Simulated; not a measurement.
# CH8S2Si2: single points with varied inputs, part 2 of 2

Gaussian basis; the settings change from run to run. Earlier steps stand in the parts before.

## (6) BLYP/pcseg-2

Set apart from the defaults: D4 dispersion.

The input, in.yaml:

```yaml
crystal:
  periodic: [false, false, false]
  atoms:
    - {symbol: Si, position_ang: [-2.025721, -0.552043, -0.119382]}
    - {symbol: Si, position_ang: [0.135718, -1.444072, 0.082791]}
    - {symbol: S, position_ang: [1.670846, -0.369466, -0.962175]}
    - {symbol: C, position_ang: [1.849533, 1.069761, 0.122491]}
    - {symbol: S, position_ang: [0.343084, 1.993399, 0.488704]}
    - {symbol: H, position_ang: [-2.099740, 0.353580, -1.295740]}
    - {symbol: H, position_ang: [-2.993541, -1.666900, -0.335985]}
    - {symbol: H, position_ang: [-2.430580, 0.181302, 1.106769]}
    - {symbol: H, position_ang: [0.194566, -2.789510, -0.549314]}
    - {symbol: H, position_ang: [0.526174, -1.562429, 1.516642]}
    - {symbol: H, position_ang: [2.237554, 0.760651, 1.094193]}
    - {symbol: H, position_ang: [2.588060, 1.717696, -0.348436]}
    - {symbol: H, position_ang: [0.024446, 2.273332, -0.785560]}
basis:
  gaussian: {orbitals: pcseg-2}
hamiltonian: {xc: {name: BLYP}, dispersion: d4}
output: {forces: true}
```

Launch:

```console
dft run in.yaml --threads 4 --pin off --events-out ev --progress --plain --max-ram 10444MiB
```

What it wrote, shortened:

```text
Functional definition: BLYP
  name "BLYP"
  cite "Becke, Phys. Rev. A 38, 3098 (1988) doi:10.1103/PhysRevA.38.3098"
  cite "Lee, Yang & Parr, Phys. Rev. B 37, 785 (1988) doi:10.1103/PhysRevB.37.785"
[...]
1592 factors; their error is unknown
[...]
mean field -38595.04359990 eV, -1418.3416916363 hartree, gradient 2.5e-5 eV, S^2 0.000000; 0 other end points of the search recorded, 0 dependent functions left out
[...]
reference -38595.04406786 eV, -1418.3417088335 hartree; 37, 37 occupied and 241, 241 virtual orbitals, 1592 factors
Total energy: -38595.94817152 eV, -1418.3749340302 hartree
Atom 0 at    -2.025721    -0.552043    -0.119382 Å, force    -0.122012     0.014159     0.005562 eV/Å
Atom 1 at     0.135718    -1.444072     0.082791 Å, force    -0.152801    -0.254346     0.148537 eV/Å
Atom 2 at     1.670846    -0.369466    -0.962175 Å, force     0.270065    -0.352870    -0.592868 eV/Å
Atom 3 at     1.849533     1.069761     0.122491 Å, force     0.443856     0.126076     0.149257 eV/Å
Atom 4 at     0.343084     1.993399     0.488704 Å, force    -0.478389     0.387071     0.437612 eV/Å
Atom 5 at    -2.099740     0.353580    -1.295740 Å, force    -0.008482     0.022327    -0.024968 eV/Å
Atom 6 at    -2.993541    -1.666900    -0.335985 Å, force    -0.042491    -0.036752    -0.011843 eV/Å
Atom 7 at    -2.430580     0.181302     1.106769 Å, force    -0.018281     0.022891     0.024023 eV/Å
Atom 8 at     0.194566    -2.789510    -0.549314 Å, force     0.000566    -0.047468    -0.014759 eV/Å
Atom 9 at     0.526174    -1.562429     1.516642 Å, force     0.005882    -0.012334     0.054249 eV/Å
Atom 10 at     2.237554     0.760651     1.094193 Å, force     0.057751    -0.010152     0.126710 eV/Å
Atom 11 at     2.588060     1.717696    -0.348436 Å, force     0.113437     0.062086    -0.047421 eV/Å
Atom 12 at     0.024446     2.273332    -0.785560 Å, force    -0.069102     0.079312    -0.254089 eV/Å
Dipole moment:     0.109943     0.129330     0.050117 e Å
```

Wall time 2.5 s (4 threads of INTEL XEON PLATINUM 8581C at 2.10GHz, shared host).

Largest force 0.755 eV/Å, dipole 0.85 D.

## (7) PBE/def2-TZVPD

Set apart from the defaults: D3(BJ) with three-body dispersion.

in.yaml, as its differences from that of step 6:

```diff
@@ -17,4 +17,3 @@
 basis:
-  gaussian: {orbitals: pcseg-2}
-hamiltonian: {xc: {name: BLYP}, dispersion: d4}
-output: {forces: true}
+  gaussian: {orbitals: def2-TZVPD}
+hamiltonian: {xc: {name: PBE}, dispersion: d3bjatm}
```

Launched as before.

What it wrote:

```text
Functional definition: PBE
  name "PBE"
  cite "Perdew, Burke & Ernzerhof, Phys. Rev. Lett. 77, 3865 (1996) doi:10.1103/PhysRevLett.77.3865"
  parent pbe
  parameter kappa = 0.804
  parameter beta = 0.06672455060314922
  exchange = pbe_x(kappa = kappa, mu = beta*pi^2/3)
  correlation = pbe_c(beta = beta)
1718 factors; their error is unknown
mean field evaluation 1: about -38569.7746 eV, gradient 5.0e1 eV
mean field evaluation 2: about -38557.4530 eV, gradient 8.1e1 eV
mean field evaluation 4: about -38576.1998 eV, gradient 3.9e0 eV
mean field evaluation 8: about -38576.2439 eV, gradient 1.5e-1 eV
mean field evaluation 16: about -38576.2143 eV, gradient 5.3e-4 eV
mean field -38576.21429227 eV, -1417.6497273438 hartree, gradient 4.6e-5 eV, S^2 0.000000; 0 other end points of the search recorded, 0 dependent functions left out
reference -38576.21437041 eV, -1417.6497302153 hartree; 37, 37 occupied and 250, 250 virtual orbitals, 1718 factors
Total energy: -38576.63974300 eV, -1417.6653623699 hartree
```

Wall time 2.6 s (4 threads of INTEL XEON PLATINUM 8581C at 2.10GHz, shared host).

## (8) wPBEh/def2-TZVPD

in.yaml, as its differences from that of step 7:

```diff
@@ -18,2 +18,3 @@
   gaussian: {orbitals: def2-TZVPD}
-hamiltonian: {xc: {name: PBE}, dispersion: d3bjatm}
+hamiltonian: {xc: {name: wPBEh}}
+output: {forces: true}
```

Same command.

What it wrote, shortened:

```text
Functional definition: wPBEh
  name "wPBEh"
  cite "Heyd, Scuseria & Ernzerhof, J. Chem. Phys. 118, 8207 (2003) doi:10.1063/1.1564060"
  cite "Krukau, Vydrov, Izmaylov & Scuseria, J. Chem. Phys. 125, 224106 (2006) doi:10.1063/1.2404663"
  cite "Heyd & Scuseria, J. Chem. Phys. 120, 7274 (2004) doi:10.1063/1.1668634"
  cite "Ernzerhof & Perdew, J. Chem. Phys. 109, 3313 (1998) doi:10.1063/1.476928"
  cite "Perdew, Burke & Ernzerhof, Phys. Rev. Lett. 77, 3865 (1996) doi:10.1103/PhysRevLett.77.3865"
  parent pbe
[...]
1804 factors; their error is unknown
222 factors; integrals over basis functions are off by at most 1.1e-6 eV
[...]
mean field -38581.73441340 eV, -1417.8525880537 hartree, gradient 3.7e-5 eV, S^2 0.000000; 0 other end points of the search recorded, 0 dependent functions left out
[...]
Atom 3 at     1.849533     1.069761     0.122491 Å, force     0.044068     0.019288     0.012657 eV/Å
Atom 4 at     0.343084     1.993399     0.488704 Å, force    -0.007075     0.047545     0.015225 eV/Å
Atom 5 at    -2.099740     0.353580    -1.295740 Å, force    -0.007479    -0.003128     0.003394 eV/Å
Atom 6 at    -2.993541    -1.666900    -0.335985 Å, force     0.001060     0.001534     0.001366 eV/Å
Atom 7 at    -2.430580     0.181302     1.106769 Å, force    -0.003775    -0.003849    -0.003247 eV/Å
Atom 8 at     0.194566    -2.789510    -0.549314 Å, force     0.003147     0.001380     0.003177 eV/Å
Atom 9 at     0.526174    -1.562429     1.516642 Å, force     0.003938    -0.003817    -0.002785 eV/Å
Atom 10 at     2.237554     0.760651     1.094193 Å, force     0.002884     0.005563    -0.008057 eV/Å
Atom 11 at     2.588060     1.717696    -0.348436 Å, force    -0.004348    -0.004818     0.004698 eV/Å
Atom 12 at     0.024446     2.273332    -0.785560 Å, force    -0.003517     0.011977    -0.005934 eV/Å
Dipole moment:     0.107354     0.133388     0.056265 e Å
```

Wall time 7 s (4 threads of INTEL XEON PLATINUM 8581C at 2.10GHz, shared host); peak memory 1.3 GiB.

Largest force 0.063 eV/Å, dipole 0.87 D.

## (9) B3LYP/ANO-RCC-VTZP

This run has a point charge of 2.00 e beside it.

in.yaml, as its differences from that of step 8:

```diff
@@ -17,4 +17,4 @@
 basis:
-  gaussian: {orbitals: def2-TZVPD}
-hamiltonian: {xc: {name: wPBEh}}
+  gaussian: {orbitals: ANO-RCC-VTZP, point_charges: [{charge: 2.00, position_ang: [6.097, -0.156, 0.440]}]}
+hamiltonian: {xc: {name: B3LYP}}
 output: {forces: true}
```

Launched as before.

What it wrote, shortened:

```text
Functional definition: B3LYP
  name "B3LYP"
  cite "Stephens, Devlin, Chabalowski & Frisch, J. Phys. Chem. 98, 11623 (1994) doi:10.1021/j100096a001"
  cite "Becke, Phys. Rev. A 38, 3098 (1988) doi:10.1103/PhysRevA.38.3098"
  cite "Lee, Yang & Parr, Phys. Rev. B 37, 785 (1988) doi:10.1103/PhysRevB.37.785"
  cite "Vosko, Wilk & Nusair, Can. J. Phys. 58, 1200 (1980) doi:10.1139/p80-159"
[...]
2087 factors; their error is unknown
[...]
mean field -38691.63574304 eV, -1421.8913874242 hartree, gradient 7.5e-5 eV, S^2 0.000000; 0 other end points of the search recorded, 0 dependent functions left out
[...]
reference -38691.63611054 eV, -1421.8914009295 hartree; 37, 37 occupied and 241, 241 virtual orbitals, 2087 factors
Total energy: -38691.63611054 eV, -1421.8914009295 hartree
Relativity: scalar
[...]
Atom 3 at     1.849533     1.069761     0.122491 Å, force     0.208617     0.315043     0.226030 eV/Å
Atom 4 at     0.343084     1.993399     0.488704 Å, force    -0.109266     0.268269     0.208223 eV/Å
Atom 5 at    -2.099740     0.353580    -1.295740 Å, force     0.119235    -0.066265     0.089889 eV/Å
Atom 6 at    -2.993541    -1.666900    -0.335985 Å, force     0.242682     0.041825     0.030773 eV/Å
Atom 7 at    -2.430580     0.181302     1.106769 Å, force     0.182076    -0.061768    -0.066877 eV/Å
Atom 8 at     0.194566    -2.789510    -0.549314 Å, force     0.158534     0.128852     0.022729 eV/Å
Atom 9 at     0.526174    -1.562429     1.516642 Å, force     0.176482     0.039070    -0.099231 eV/Å
Atom 10 at     2.237554     0.760651     1.094193 Å, force    -0.116407     0.025032     0.074369 eV/Å
Atom 11 at     2.588060     1.717696    -0.348436 Å, force     0.059871     0.132533    -0.115158 eV/Å
Atom 12 at     0.024446     2.273332    -0.785560 Å, force     0.031656     0.043303    -0.057735 eV/Å
Dipole moment:    -1.047088     0.142533     0.037495 e Å
```

It took 12 s on 4 threads of INTEL XEON PLATINUM 8581C at 2.10GHz, shared host; peak memory 1.5 GiB.

Largest force 1.237 eV/Å, dipole 5.08 D.

## (10) PBE0-DH/def2-SVPD

This run has the search for lower states set to light.

in.yaml, as its differences from that of step 9:

```diff
@@ -17,4 +17,4 @@
 basis:
-  gaussian: {orbitals: ANO-RCC-VTZP, point_charges: [{charge: 2.00, position_ang: [6.097, -0.156, 0.440]}]}
-hamiltonian: {xc: {name: B3LYP}}
-output: {forces: true}
+  gaussian: {orbitals: def2-SVPD}
+hamiltonian: {xc: {name: PBE0-DH}}
+scf: {lower_state_search: light}
```

Launched as before.

What it wrote, shortened:

```text
Functional definition: PBE0-DH
  name "PBE0-DH"
  cite "Brémond & Adamo, J. Chem. Phys. 135, 024106 (2011) doi:10.1063/1.3604569"
  cite "Perdew, Burke & Ernzerhof, Phys. Rev. Lett. 77, 3865 (1996) doi:10.1103/PhysRevLett.77.3865"
[...]
1786 factors; integrals over basis functions are off by at most 1.2e-3 eV
[...]
mean field -38560.78890045 eV, -1417.0828546501 hartree, gradient 2.8e-6 eV, S^2 0.000000; 0 other end points of the search recorded, 0 dependent functions left out
21 core orbitals not correlated: weight in the atoms' cores, before any rotation towards them, 1.000 or more for the frozen orbitals, at most 0.000 for the correlated occupied ones
reference -38560.78893623 eV, -1417.0828559648 hartree; 16, 16 occupied and 149, 149 virtual orbitals, 1786 factors
second order -22.45581674 eV of doubles, -0.00000000 eV of singles
Total energy: -38563.59591332 eV, -1417.1860104703 hartree
```

Run time: 3.4 s. Hardware: 4 threads of INTEL XEON PLATINUM 8581C at 2.10GHz, shared host.

## (11) The runs in one table

```tsv
level	charge	multiplicity	geometry	functions	energy (eV)	time
SVWN5/def2-SVPD	0	1	shaken	186	-38427.557	1 s
wB97X-V/def2-SVP	0	3	relaxed	126	-38569.667	46 s
SPW92/def2-SVP	0	3	relaxed, point charge	126	-38427.200	5 s
SVWN5/def2-mTZVP	0	1	relaxed	131	-38445.758	0.8 s
BLYP/pcseg-2	0	1	relaxed	278	-38595.948	2.5 s
PBE/def2-TZVPD	0	1	relaxed	287	-38576.640	2.6 s
wPBEh/def2-TZVPD	0	1	relaxed	287	-38581.734	7 s
B3LYP/ANO-RCC-VTZP	0	1	relaxed, point charge	278	-38691.636	12 s
PBE0-DH/def2-SVPD	0	1	relaxed	186	-38563.596	3.4 s
```

## (12) Results

The summary covers parts 1 to 2.

```
                                         quantity                    value
                                             runs                        9
                                         quickest  SVWN5/def2-mTZVP, 0.8 s
                                          slowest   wB97X-V/def2-SVP, 46 s
spread of total energies, same state and geometry                 150.2 eV
                  dipole, same state and geometry           0.76 to 0.87 D
```

wB97X-V/def2-SVP took 58 times as long as SVWN5/def2-mTZVP. The jobs differ in tasks and options as well as level. Total energies at one charge and spin differ by 150 eV between levels, so only differences within one level mean anything. At the PBE0-D4/def2-TZVP geometry and in the same state, runs without warnings or point charges leave forces up to 0.76 eV/Å (BLYP/pcseg-2), against 15.1 eV/Å where the atoms were moved. At that geometry and state the dipole changes by 14 % between the lowest and highest value.

Hardware for the timed runs behind this: 4 threads of Intel Xeon Platinum 8581C. The machines were shared with other jobs. The program was a development build.
